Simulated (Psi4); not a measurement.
**H2Se (hydrogen selenide): a chain of runs**

Aim: a structure relaxation (BP86/def2-SVP), then vibrational wavenumbers of H2Se (hydrogen selenide). 

The calculation is run with Psi4 1.11.

**Measured values to compare with.**

NIST CCCBDB quotes, for the gas: dipole moment 0.63 D.

The runs below are set against these values where they give the same quantity.

**1. Starting point**

The species is H2Se (3 atoms), meant as a singlet with charge 0. As SMILES, `[SeH2]`. All atoms were displaced at random from a relaxed shape. The run starts from this shape.

Bond lengths: Se1–H2 1.480 Å, Se1–H3 1.476 Å. Angles: H2–Se1–H3 89.6°.

**2. A structure relaxation at BP86/def2-SVP (density fitting) (run 1)**

Contents of h2se.xyz:

```xyz
3
H2Se
Se     0.587786    -0.328909     0.269287
H      0.027245     1.037628     0.170007
H     -0.640009    -0.865269    -0.350879
```

Contents of run_ase.py:

```python
import numpy as np
from ase.calculators.psi4 import Psi4
from ase.io import read
from ase.optimize import FIRE

atoms = read('h2se.xyz')
calc = Psi4(atoms=atoms, method='bp86', basis='def2-SVP', memory='1600MB', num_threads=1, charge=0, multiplicity=1, label='psi4-calc')
atoms.calc = calc

opt = FIRE(atoms)
done = opt.run(fmax=0.02, steps=60)
print('converged:', done)
for s, p in zip(atoms.symbols, atoms.positions):
    print(f'{s:2s} {p[0]:12.6f} {p[1]:12.6f} {p[2]:12.6f}')
```

The run is started by

```bash
$ python run_ase.py
```

psi4-calc.dat:

```text
[...]
  Running in c1 symmetry.
[...]
  Nuclear repulsion =   24.478318206642694
[...]
  Multiplicity = 1
[...]
  Nalpha       = 18
  Nbeta        = 18
[...]
    Number of basis functions: 42
[...]
   @DF-RKS iter   1: -2401.95939065528728   -1.62290e+00   4.78714e-02 ADIIS/DIIS
[...]
   @DF-RKS iter  10: -2402.72963678704537   -4.54747e-13   4.49677e-09 DIIS
[...]
    Orbital Energies [Eh]
    ---------------------
    Doubly Occupied:
       1A   -452.176782     2A    -57.410173     3A    -51.574605
       4A    -51.573540     5A    -51.570420     6A     -7.547096
       7A     -5.542922     8A     -5.539475     9A     -5.528692
      10A     -1.983856    11A     -1.983095    12A     -1.974725
      13A     -1.972164    14A     -1.970437    15A     -0.650940
      16A     -0.378263    17A     -0.322200    18A     -0.212224
[...]
  @DF-RKS Final Energy: -2402.72963678704537
   => Energetics <=
    Nuclear Repulsion Energy =             24.4783182066426939
    One-Electron Energy =               -3392.8648637371793484
    Two-Electron Energy =                1053.7873596598726635
    DFT Exchange-Correlation Energy =     -88.1304509163812924
    Empirical Dispersion Energy =           0.0000000000000000
    VV10 Nonlocal Energy =                  0.0000000000000000
    Total Energy =                      -2402.7296367870453651
[...]
 Multipole Moments:
 ------------------------------------------------------------------------------------
     Multipole            Electronic (a.u.)      Nuclear  (a.u.)        Total (a.u.)
 ------------------------------------------------------------------------------------
 L = 1.  Multiply by 2.5417464519 to convert [e a0] to [Debye]
 Dipole X            :          1.5810650           -1.8770034           -0.2959384
 Dipole Y            :         -0.7297094            0.8663781            0.1366687
 Dipole Z            :          0.6365458           -0.7556827           -0.1191369
 Magnitude           :                                                    0.3470612
[...]
  -Total Gradient:
     Atom            X                  Y                   Z
    ------   -----------------  -----------------  -----------------
       1        0.000236193952    -0.000039090399     0.000103070453
       2       -0.000092833642     0.000011832690    -0.000040913707
       3       -0.000150848905     0.000030898505    -0.000065150639
[...]
```

The script printed:

```text
Step     Time          Energy          fmax
FIRE:    0 hh:mm:ss   -65381.601826        0.193283
FIRE:    1 hh:mm:ss   -65381.602417        0.131645
FIRE:    2 hh:mm:ss   -65381.602860        0.060402
FIRE:    3 hh:mm:ss   -65381.602887        0.132610
FIRE:    4 hh:mm:ss   -65381.602955        0.121235
FIRE:    5 hh:mm:ss   -65381.603068        0.099611
FIRE:    6 hh:mm:ss   -65381.603190        0.069971
FIRE:    7 hh:mm:ss   -65381.603284        0.041541
FIRE:    8 hh:mm:ss   -65381.603339        0.048466
FIRE:    9 hh:mm:ss   -65381.603368        0.061703
FIRE:   10 hh:mm:ss   -65381.603397        0.069455
FIRE:   11 hh:mm:ss   -65381.603450        0.068124
FIRE:   12 hh:mm:ss   -65381.603533        0.054974
FIRE:   13 hh:mm:ss   -65381.603621        0.029478
FIRE:   14 hh:mm:ss   -65381.603659        0.013403
converged: True
Se     0.585941    -0.326481     0.268724
H      0.033306     1.048749     0.174035
H     -0.644112    -0.878867    -0.354299
```

Wall time 30 s (1 thread of Intel Xeon Platinum 8488C (Sapphire Rapids), shared host); peak memory 0.45 GiB.

Steps, from the record of the run:

```tsv
step	energy from the first frame kept (eV)	largest force (eV/Å)
0	0.0000	0.1933
1	-0.0006	0.1316
2	-0.0010	0.0604
3	-0.0011	0.1326
4	-0.0011	0.1212
5	-0.0012	0.0996
6	-0.0014	0.0700
7	-0.0015	0.0415
8	-0.0015	0.0485
9	-0.0015	0.0617
10	-0.0016	0.0695
11	-0.0016	0.0681
12	-0.0017	0.0550
13	-0.0018	0.0295
14	-0.0018	0.0134
```

After the run. Bond lengths: Se1–H2 1.485 Å, Se1–H3 1.485 Å. Angles: H2–Se1–H3 90.5°.

**3. The harmonic vibrations at BP86/def2-SVP (density fitting) (run 2)**

Contents of h2se.xyz:

```xyz
3
H2Se
Se     0.587717    -0.328819     0.269266
H      0.035081     1.046412     0.174577
H     -0.642336    -0.881205    -0.353757
```

Contents of h2se_ase.py:

```python
import numpy as np
from ase.calculators.psi4 import Psi4
from ase.io import read
from ase.vibrations import Vibrations

a = read('h2se.xyz')
calc = Psi4(atoms=a, method='bp86', basis='def2-SVP', memory='1600MB', num_threads=1, charge=0, multiplicity=1, label='calc')
a.calc = calc

vib = Vibrations(a, delta=0.01)
vib.run()
vib.summary()
```

The run is started by

```bash
$ python h2se_ase.py
```

calc.dat:

```text
[...]
  Running in c1 symmetry.
[...]
  Nuclear repulsion =   24.512678149943124
[...]
  Multiplicity = 1
[...]
  Nalpha       = 18
  Nbeta        = 18
[...]
    Number of basis functions: 42
[...]
   @DF-RKS iter   1: -2401.95968973431218   -1.62117e+00   4.78706e-02 DIIS/ADIIS
[...]
   @DF-RKS iter  10: -2402.72963132307495   -2.72848e-12   2.99024e-09 DIIS
[...]
    Orbital Energies [Eh]
    ---------------------
    Doubly Occupied:
       1A   -452.176659     2A    -57.410067     3A    -51.574496
       4A    -51.573428     5A    -51.570318     6A     -7.547008
       7A     -5.542834     8A     -5.539377     9A     -5.528615
      10A     -1.983778    11A     -1.983004    12A     -1.974648
      13A     -1.972079    14A     -1.970364    15A     -0.651264
      16A     -0.378611    17A     -0.322193    18A     -0.212244
[...]
  @DF-RKS Final Energy: -2402.72963132307495
   => Energetics <=
    Nuclear Repulsion Energy =             24.5126781499431239
    One-Electron Energy =               -3392.9341114032149562
    Two-Electron Energy =                1053.8232925677584717
    DFT Exchange-Correlation Energy =     -88.1314906375613134
    Empirical Dispersion Energy =           0.0000000000000000
    VV10 Nonlocal Energy =                  0.0000000000000000
    Total Energy =                      -2402.7296313230749547
[...]
 Multipole Moments:
 ------------------------------------------------------------------------------------
     Multipole            Electronic (a.u.)      Nuclear  (a.u.)        Total (a.u.)
 ------------------------------------------------------------------------------------
 L = 1.  Multiply by 2.5417464519 to convert [e a0] to [Debye]
 Dipole X            :          1.5795873           -1.8770042           -0.2974169
 Dipole Y            :         -0.7303063            0.8663786            0.1360723
 Dipole Z            :          0.6269479           -0.7451543           -0.1182064
 Magnitude           :                                                    0.3477718
[...]
  -Total Gradient:
     Atom            X                  Y                   Z
    ------   -----------------  -----------------  -----------------
       1       -0.001152721240    -0.000673386414    -0.000591819785
       2       -0.000093461041     0.000030816251    -0.000038475119
       3        0.001237029388     0.000644284243     0.000626381780
[...]
```

Standard output:

```text
---------------------
  #    meV     cm^-1
---------------------
  0    2.0i     16.2i
  1    0.8i      6.3i
  2    0.1i      0.9i
  3    0.4       3.0
  4    3.5      28.1
  5    5.9      47.2
  6  126.8    1022.8
  7  291.6    2352.3
  8  294.2    2372.6
---------------------
Zero-point energy: 0.361 eV
```

It took 36 s on 1 thread of Intel Xeon Platinum 8488C (Sapphire Rapids), shared host; peak memory 0.51 GiB.

**4. Results**

| quantity | value |
| --- | --- |
| run 1, BP86/def2-SVP: total energy at the end | -2402.72964 Eh |
| run 1, BP86/def2-SVP: dipole moment | 0.88 D |
| run 1, BP86/def2-SVP: HOMO energy | -5.77 eV |
| run 1, BP86/def2-SVP: LUMO energy | -0.78 eV |
| run 1, BP86/def2-SVP: HOMO–LUMO gap | 5.00 eV |

The optimisation (run 1, BP86/def2-SVP) took 14 steps and changed the energy by -0.002 eV. The measured dipole moment is 0.63 D (NIST CCCBDB); the computed value is 0.25 D (40 %) too high.
